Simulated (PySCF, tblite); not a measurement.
**Me2PhSiSBu: geometry, infrared bands, NMR shifts and electronic excitations**

Wanted: the infrared bands, NMR shifts and electronic excitations of Me2PhSiSBu (`CCCCS[Si](C)(C)c1ccccc1`), by calculation.

The runs use tblite 0.8.0 and PySCF 2.14.0, with density-fitted response routines of our own; the level of theory stands in each step. All values are computed, except where a source is named. Atoms are numbered from 0 throughout.

**What was measured.**

From U. Herzog, Habilitationsschrift, TU Bergakademie Freiberg, 2002/2003, for a solution: 29Si shift of Si5 against TMS 8.9 ppm.

The results are compared with them further down.

## Step 1: The molecule as given

34 atoms, charge 0, multiplicity 1; geometry from: force field or distance geometry start.

Bonds of the start (Å): C0–C1 1.51, C1–C2 1.54, C2–C3 1.47, C3–S4 1.81, S4–Si5 2.15, Si5–C6 1.86, Si5–C7 1.88, Si5–C8 1.86, C8–C9 1.39, C9–C10 1.38, C10–C11 1.39, C11–C12 1.38, C12–C13 1.38, C13–C8 1.38, C0–H14 1.11, C0–H15 1.11, C0–H16 1.09, C1–H17 1.12, C1–H18 1.10, C2–H19 1.10, C2–H20 1.12, C3–H21 1.13, C3–H22 1.11, C6–H23 1.09, C6–H24 1.11, C6–H25 1.12, C7–H26 1.11, C7–H27 1.09, C7–H28 1.11, C9–H29 1.08 and more.

## Step 2: Relaxing the molecule with GFN2-xTB

What the job is given:

```
{"job": {"kind": "relax", "xc": "GFN2-xTB", "basis": "xTB"}, "charge": 0, "multiplicity": 1}
C     -4.200000    -1.212900    -0.810100
C     -4.270600     0.031300     0.047100
C     -2.860400     0.522500     0.405500
C     -2.163000    -0.550700     1.128600
S     -0.474700    -0.163400     1.655700
Si     0.679900     0.032800    -0.146200
C      0.392300    -1.477400    -1.201300
C      0.088200     1.606100    -0.997200
C      2.498400     0.198900     0.227800
C      2.838100     1.283300     1.022300
C      4.153700     1.517100     1.362300
C      5.112100     0.631300     0.894200
C      4.740600    -0.445200     0.109300
C      3.435700    -0.690000    -0.255100
H     -4.017400    -2.121700    -0.206900
H     -5.152400    -1.354900    -1.369400
H     -3.396900    -1.109400    -1.540800
H     -4.746400    -0.274900     1.018200
H     -4.840500     0.821900    -0.460800
H     -2.853700     1.504800     0.907600
H     -2.333000     0.661300    -0.572200
H     -2.714400    -0.806200     2.077200
H     -2.205800    -1.480700     0.519700
H      0.491000    -1.275000    -2.271900
H      1.062600    -2.286100    -0.840800
H     -0.646800    -1.849100    -1.013600
H     -0.516100     2.210400    -0.293500
H     -0.486100     1.381800    -1.901700
H      1.008700     2.185200    -1.194700
H      2.070600     1.958100     1.377400
H      4.437500     2.365400     1.984100
H      6.135800     0.835200     1.174900
H      5.554500    -1.095900    -0.234500
H      3.165000    -1.524300    -0.854100
```

Started as:

```
OMP_NUM_THREADS=2 python probes_run.py task.json out
```

One launch serves the whole session: the jobs run in the order shown.

Standard output:

```text
step      E/eV     max force
  0   -1111.28411    2.197
  1   -1111.52954    0.638
  2   -1111.59690    0.482
  3   -1111.67450    0.640
  4   -1111.72141    0.519
  5   -1111.75823    0.352
  6   -1111.77676    0.228
  7   -1111.79020    0.219
  8   -1111.80186    0.345
  9   -1111.81400    0.333
 10   -1111.82380    0.181
 11   -1111.83115    0.197
 12   -1111.83690    0.186
 13   -1111.84232    0.187
 14   -1111.84802    0.140
 15   -1111.85388    0.175
 16   -1111.85950    0.189
 17   -1111.86428    0.156
 18   -1111.86790    0.121
 19   -1111.87079    0.107
 20   -1111.87335    0.144
 21   -1111.87578    0.145
 22   -1111.87817    0.104
 23   -1111.88044    0.079
 24   -1111.88265    0.092
 25   -1111.88487    0.120
 26   -1111.88691    0.099
 27   -1111.88865    0.071
 28   -1111.89030    0.094
 29   -1111.89218    0.147
 30   -1111.89428    0.158
 31   -1111.89631    0.112
 32   -1111.89797    0.075
 33   -1111.89939    0.070
 34   -1111.90089    0.113
 35   -1111.90246    0.110
 36   -1111.90384    0.070
 37   -1111.90498    0.070
 38   -1111.90608    0.070
 39   -1111.90726    0.085
 40   -1111.90846    0.066
 41   -1111.90960    0.064
 42   -1111.91080    0.068
 43   -1111.91235    0.107
 44   -1111.91431    0.126
 45   -1111.91621    0.092
 46   -1111.91765    0.074
 47   -1111.91883    0.083
 48   -1111.92013    0.098
 49   -1111.92164    0.091
 50   -1111.92303    0.072
 51   -1111.92397    0.067
 52   -1111.92441    0.117
 53   -1111.92540    0.085
 54   -1111.92627    0.044
 55   -1111.92699    0.046
 56   -1111.92769    0.061
 57   -1111.92846    0.066
 58   -1111.92939    0.060
 59   -1111.93039    0.050
 60   -1111.93142    0.063
 61   -1111.93256    0.069
 62   -1111.93385    0.076
 63   -1111.93511    0.071
 64   -1111.93614    0.062
 65   -1111.93639    0.102
 66   -1111.93744    0.056
 67   -1111.93800    0.050
 68   -1111.93900    0.039
 69   -1111.93936    0.037
 70   -1111.93973    0.030
 71   -1111.93998    0.027
 72   -1111.94021    0.033
 73   -1111.94043    0.033
 74   -1111.94070    0.029
 75   -1111.94097    0.029
 76   -1111.94121    0.028
 77   -1111.94141    0.024
 78   -1111.94159    0.024
 79   -1111.94181    0.025
 80   -1111.94205    0.027
 81   -1111.94230    0.028
 82   -1111.94252    0.025
 83   -1111.94273    0.026
 84   -1111.94292    0.028
 85   -1111.94310    0.019
 86   -1111.94325    0.019
 87   -1111.94338    0.022
 88   -1111.94353    0.034
 89   -1111.94370    0.036
 90   -1111.94386    0.022
 91   -1111.94400    0.020
 92   -1111.94413    0.023
 93   -1111.94427    0.032
 94   -1111.94444    0.029
 95   -1111.94463    0.022
 96   -1111.94480    0.021
 97   -1111.94496    0.028
 98   -1111.94510    0.031
 99   -1111.94523    0.020
100   -1111.94537    0.020
101   -1111.94552    0.020
102   -1111.94572    0.026
103   -1111.94595    0.025
104   -1111.94620    0.029
105   -1111.94645    0.027
106   -1111.94668    0.028
107   -1111.94691    0.025
108   -1111.94716    0.033
109   -1111.94742    0.027
110   -1111.94765    0.028
111   -1111.94787    0.030
112   -1111.94816    0.035
113   -1111.94857    0.049
114   -1111.94909    0.047
115   -1111.94955    0.048
116   -1111.94978    0.040
117   -1111.95006    0.034
118   -1111.95026    0.030
119   -1111.95053    0.021
120   -1111.95064    0.015
121   -1111.95072    0.017
122   -1111.95079    0.019
123   -1111.95089    0.018
124   -1111.95100    0.019
125   -1111.95107    0.016
126   -1111.95114    0.016
127   -1111.95125    0.019
128   -1111.95140    0.023
129   -1111.95160    0.032
130   -1111.95178    0.027
131   -1111.95194    0.026
132   -1111.95211    0.029
133   -1111.95230    0.026
134   -1111.95252    0.026
135   -1111.95266    0.024
136   -1111.95284    0.026
137   -1111.95303    0.023
138   -1111.95329    0.033
139   -1111.95354    0.035
140   -1111.95380    0.037
141   -1111.95400    0.044
142   -1111.95431    0.030
143   -1111.95468    0.028
144   -1111.95497    0.030
145   -1111.95530    0.032
146   -1111.95568    0.033
147   -1111.95611    0.030
148   -1111.95643    0.028
149   -1111.95662    0.024
150   -1111.95672    0.025
151   -1111.95683    0.015
152   -1111.95693    0.015
153   -1111.95700    0.016
154   -1111.95707    0.019
155   -1111.95717    0.023
156   -1111.95731    0.026
157   -1111.95751    0.039
158   -1111.95776    0.038
159   -1111.95805    0.034
160   -1111.95838    0.034
161   -1111.95875    0.038
162   -1111.95911    0.036
163   -1111.95940    0.036
164   -1111.95953    0.057
165   -1111.95987    0.030
166   -1111.96009    0.022
167   -1111.96024    0.023
168   -1111.96035    0.019
169   -1111.96045    0.017
170   -1111.96055    0.016
171   -1111.96064    0.016
172   -1111.96070    0.014
173   -1111.96077    0.018
174   -1111.96084    0.023
175   -1111.96092    0.024
176   -1111.96101    0.021
177   -1111.96111    0.021
178   -1111.96123    0.022
179   -1111.96138    0.028
180   -1111.96157    0.032
181   -1111.96183    0.031
182   -1111.96214    0.032
183   -1111.96251    0.038
184   -1111.96292    0.044
185   -1111.96331    0.043
186   -1111.96374    0.036
187   -1111.96413    0.035
188   -1111.96448    0.045
189   -1111.96478    0.043
190   -1111.96515    0.032
191   -1111.96549    0.034
192   -1111.96581    0.034
193   -1111.96611    0.037
194   -1111.96644    0.039
195   -1111.96682    0.041
196   -1111.96727    0.038
197   -1111.96782    0.042
198   -1111.96813    0.034
199   -1111.96854    0.029
200   -1111.96879    0.027
201   -1111.96893    0.040
202   -1111.96911    0.025
203   -1111.96924    0.022
204   -1111.96937    0.018
205   -1111.96948    0.025
206   -1111.96959    0.020
207   -1111.96970    0.020
208   -1111.96981    0.020
209   -1111.96994    0.021
210   -1111.97008    0.026
211   -1111.97020    0.023
212   -1111.97031    0.019
213   -1111.97044    0.019
214   -1111.97059    0.021
215   -1111.97078    0.029
216   -1111.97100    0.028
217   -1111.97119    0.024
218   -1111.97137    0.023
219   -1111.97154    0.021
220   -1111.97167    0.019
221   -1111.97178    0.015
222   -1111.97188    0.017
223   -1111.97197    0.018
224   -1111.97205    0.016
225   -1111.97213    0.014
226   -1111.97221    0.017
227   -1111.97231    0.018
228   -1111.97241    0.022
229   -1111.97252    0.020
230   -1111.97264    0.022
231   -1111.97276    0.022
232   -1111.97288    0.022
233   -1111.97301    0.018
234   -1111.97312    0.019
235   -1111.97321    0.021
236   -1111.97333    0.021
237   -1111.97345    0.021
238   -1111.97356    0.019
239   -1111.97366    0.027
240   -1111.97378    0.032
241   -1111.97395    0.031
242   -1111.97415    0.031
243   -1111.97435    0.036
244   -1111.97454    0.030
245   -1111.97475    0.034
246   -1111.97496    0.033
247   -1111.97517    0.026
248   -1111.97535    0.024
249   -1111.97548    0.025
250   -1111.97559    0.029
251   -1111.97571    0.023
252   -1111.97583    0.023
253   -1111.97596    0.024
254   -1111.97604    0.020
255   -1111.97611    0.020
256   -1111.97620    0.019
257   -1111.97628    0.018
258   -1111.97636    0.016
259   -1111.97642    0.013
260   -1111.97646    0.012
261   -1111.97651    0.015
262   -1111.97655    0.015
263   -1111.97658    0.009
```

Hardware: 2 threads of AMD EPYC 7R13, shared host.

Along the way: (not every step is listed)

```csv
step,energy from step 0 (eV),largest force (eV/Å)
0,0.0000,2.1970
1,-0.2454,0.6382
2,-0.3128,0.4819
3,-0.3904,0.6401
4,-0.4373,0.5187
5,-0.4741,0.3517
6,-0.4926,0.2283
7,-0.5061,0.2194
8,-0.5177,0.3445
33,-0.6153,0.0699
58,-0.6453,0.0602
83,-0.6586,0.0256
108,-0.6630,0.0327
133,-0.6682,0.0260
158,-0.6736,0.0383
183,-0.6784,0.0380
208,-0.6857,0.0203
233,-0.6889,0.0179
258,-0.6923,0.0159
259,-0.6923,0.0127
260,-0.6924,0.0118
261,-0.6924,0.0153
262,-0.6924,0.0153
263,-0.6925,0.0095
```

Close pairs (by a distance rule), those that changed most:

```
  bond  before (Å)  after (Å)  change (Å)
 C2–C3       1.470      1.519      +0.049
Si5–C6       1.865      1.908      +0.043
C3–H21       1.127      1.090      -0.037
C6–H25       1.119      1.086      -0.033
C1–H17       1.124      1.092      -0.032
S4–Si5       2.149      2.177      +0.028
C2–H20       1.120      1.092      -0.027
Si5–C7       1.884      1.911      +0.027
```

The final coordinates are the input of the step that follows.

## Step 3: Harmonic vibrations with GFN2-xTB

What the job is given:

```
{"job": {"kind": "ir", "xc": "GFN2-xTB", "basis": "xTB"}, "charge": 0, "multiplicity": 1}
C     -4.187330    -1.563058    -0.643204
C     -4.301347    -0.182180    -0.006969
C     -2.945446     0.494445     0.200734
C     -2.097083    -0.202657     1.249753
S     -0.532113     0.678685     1.581643
Si     0.620647     0.310844    -0.228366
C      0.159115    -1.386898    -0.965768
C      0.326074     1.702475    -1.503951
C      2.434407     0.339420     0.302168
C      2.826075     0.815466     1.549171
C      4.161299     0.863738     1.906668
C      5.132554     0.434397     1.018350
C      4.760115    -0.042220    -0.227681
C      3.423896    -0.085208    -0.579399
H     -3.682215    -2.260674     0.019984
H     -5.175745    -1.961013    -0.860956
H     -3.630525    -1.508652    -1.576840
H     -4.815071    -0.265129     0.952926
H     -4.908790     0.455241    -0.653529
H     -3.101459     1.528807     0.515116
H     -2.404271     0.513755    -0.747702
H     -2.613066    -0.221334     2.209644
H     -1.844896    -1.220579     0.962089
H      0.838353    -1.643875    -1.772045
H      0.223308    -2.175401    -0.220808
H     -0.846880    -1.392895    -1.374655
H      0.531498     2.674495    -1.063769
H     -0.695959     1.721175    -1.872138
H      0.984259     1.584362    -2.359656
H      2.068382     1.147844     2.243847
H      4.445983     1.238282     2.879341
H      6.176518     0.470471     1.294829
H      5.513572    -0.377781    -0.926372
H      3.142692    -0.454763    -1.555335
```

Standard output:

```text
mode    cm-1     km/mol
  1      22.9      0.14
  2      25.1      0.53
  3      30.4      0.20
  4      54.3      0.23
  5      75.4      0.16
  6      85.7      1.04
  7      92.2      0.32
  8     120.9      0.21
  9     131.3      0.20
 10     146.5      1.55
 11     168.3      2.80
 12     172.5      1.00
 13     181.8      4.24
 14     200.0      1.54
 15     218.4     15.00
 16     249.2      2.24
 17     264.5      2.54
 18     304.3      0.76
 19     359.0      0.03
 20     378.3     14.70
 21     433.1     11.34
 22     440.3      2.30
 23     475.8     72.47
 24     589.6      0.15
 25     661.9      5.36
 26     665.9     17.42
 27     708.3     19.85
 28     735.0     21.48
 29     737.9      7.54
 30     743.5     10.83
 31     770.0      4.41
 32     791.5      0.22
 33     810.5     96.89
 34     817.8     22.03
 35     835.3    140.16
 36     840.7    227.41
 37     881.6      0.15
 38     906.3      0.37
 39     924.4      1.38
 40     931.3      0.02
 41     935.1      0.05
 42     941.5      1.43
 43     978.0      2.72
 44    1015.1      0.84
 45    1065.9      1.08
 46    1086.4      0.95
 47    1112.4      0.57
 48    1123.9      1.84
 49    1130.6      0.75
 50    1152.1     42.42
 51    1182.8      0.05
 52    1186.7      0.94
 53    1209.5      3.73
 54    1230.0      6.15
 55    1260.2      0.88
 56    1273.5      7.88
 57    1289.5      1.89
 58    1314.0      0.64
 59    1342.7      1.16
 60    1348.1      3.90
 61    1367.7     19.48
 62    1371.0     10.56
 63    1416.0      3.25
 64    1421.5      4.08
 65    1452.2      0.10
 66    1466.4      7.13
 67    1471.9      0.59
 68    1477.0      0.23
 69    1483.8      1.03
 70    1485.0      0.32
 71    1489.8      0.47
 72    1493.9      0.08
 73    1507.2      3.37
 74    1511.4      4.52
 75    1578.4      1.35
 76    1595.8      3.87
 77    2968.6     20.32
 78    2971.3     20.03
 79    2985.7     29.44
 80    2986.5     28.13
 81    2995.7     33.37
 82    3008.2     18.78
 83    3025.5     59.54
 84    3031.7     10.76
 85    3032.7     19.92
 86    3036.4     60.20
 87    3037.6     11.72
 88    3039.8     40.56
 89    3040.1     10.57
 90    3044.8     32.95
 91    3049.2     20.80
 92    3062.0      9.98
 93    3069.0      7.46
 94    3074.2     59.09
 95    3081.0    109.71
 96    3087.8     40.04
```

The strongest bands and the atoms that carry them (share of the mass-weighted mode):

```csv
cm⁻¹,km/mol,atoms
476,72.5,"Si5 46 %, S4 31 %"
810,96.9,"H24 23 %, H26 20 %, Si5 18 %, C6 10 %"
835,140.2,"H26 18 %, H24 18 %, H28 11 %, Si5 11 %"
841,227.4,"H27 19 %, H25 17 %, H23 14 %, H28 14 %"
3026,59.5,H16 87 %
3036,60.2,"H15 66 %, H14 22 %"
3074,59.1,"H30 29 %, H32 24 %, H33 20 %, H29 18 %"
3081,109.7,"H29 43 %, H31 25 %, H32 19 %"
```

## Step 4: Geometry optimisation at PBE0-D3(BJ)/def2-SVP

What the job is given:

```
{"job": {"xc": "PBE0", "basis": "def2-SVP", "d3": "d3bj", "grid": 1, "shake": 0.01, "kind": "geom"}, "charge": 0, "multiplicity": 1}
C     -4.166920    -1.588610    -0.639020
C     -4.307020    -0.186710    -0.009120
C     -2.965650     0.492130     0.192080
C     -2.063850    -0.200400     1.246230
S     -0.534930     0.672000     1.571090
Si     0.616740     0.315660    -0.230750
C      0.168690    -1.388900    -0.965530
C      0.341530     1.707930    -1.509000
C      2.432580     0.344830     0.321520
C      2.823380     0.813030     1.559190
C      4.152430     0.860820     1.915490
C      5.138360     0.435310     1.025050
C      4.731830    -0.032010    -0.237280
C      3.407210    -0.082440    -0.572390
H     -3.686660    -2.271440     0.020250
H     -5.176270    -1.946960    -0.853480
H     -3.628590    -1.497540    -1.578900
H     -4.824330    -0.259290     0.958750
H     -4.910940     0.447410    -0.651240
H     -3.126400     1.535710     0.520030
H     -2.420660     0.514370    -0.757340
H     -2.605490    -0.241680     2.200500
H     -1.837800    -1.209010     0.940510
H      0.833370    -1.640590    -1.778140
H      0.239210    -2.187310    -0.217260
H     -0.857360    -1.378840    -1.374870
H      0.527780     2.657310    -1.046950
H     -0.688430     1.728710    -1.860760
H      0.987750     1.577970    -2.367660
H      2.060380     1.161540     2.229240
H      4.440020     1.235070     2.881590
H      6.182270     0.457980     1.277530
H      5.513530    -0.365650    -0.918800
H      3.144850    -0.457930    -1.552400
```

Standard output:

```text
step   0  E = -1155.71876415  max force = 0.034381
step   1  E = -1155.72801168  max force = 0.005518
step   2  E = -1155.72823495  max force = 0.003489
step   3  E = -1155.72821509  max force = 0.004446
step   4  E = -1155.72841504  max force = 0.000666
step   5  E = -1155.72847920  max force = 0.000636
step   6  E = -1155.72858913  max force = 0.000910
step   7  E = -1155.72873367  max force = 0.001591
step   8  E = -1155.72890886  max force = 0.001015
step   9  E = -1155.72910540  max force = 0.001001
step  10  E = -1155.72930176  max force = 0.000988
step  11  E = -1155.72936140  max force = 0.000909
step  12  E = -1155.72939411  max force = 0.000867
step  13  E = -1155.72942890  max force = 0.001252
step  14  E = -1155.72945308  max force = 0.000662
step  15  E = -1155.72946354  max force = 0.000215
optimisation converged
```

Wall time 8.8 min (2 threads of AMD EPYC 7R13, shared host); peak memory 2.7 GiB.

Step by step:

```
step  energy from step 0 (eV)  largest force component (eV/Å)
   0                   0.0000                          1.7679
   1                  -0.2516                          0.2837
   2                  -0.2577                          0.1794
   3                  -0.2572                          0.2286
   4                  -0.2626                          0.0342
   5                  -0.2644                          0.0327
   6                  -0.2674                          0.0468
   7                  -0.2713                          0.0818
   8                  -0.2761                          0.0522
   9                  -0.2814                          0.0515
  10                  -0.2867                          0.0508
  11                  -0.2884                          0.0467
  12                  -0.2893                          0.0446
  13                  -0.2902                          0.0644
  14                  -0.2909                          0.0340
  15                  -0.2911                          0.0111
```

Close pairs (by a distance rule), those that changed most:

```
   bond  before (Å)  after (Å)  change (Å)
  C3–S4       1.790      1.829      +0.039
 C0–H14       1.064      1.101      +0.037
 Si5–C7       1.910      1.878      -0.032
  C2–C3       1.551      1.520      -0.031
 Si5–C6       1.909      1.880      -0.029
 C7–H26       1.072      1.100      +0.028
C12–C13       1.367      1.395      +0.027
  C8–C9       1.380      1.404      +0.024
```

The end geometry stands in the next job.

```csv
at the end point,value
point group (found at 0.08 Å tolerance),C1
"rotational constants (GHz, main isotopes)","1.301, 0.242, 0.231"
dipole moment (D),1.83
```

[end of part 1 of 2]
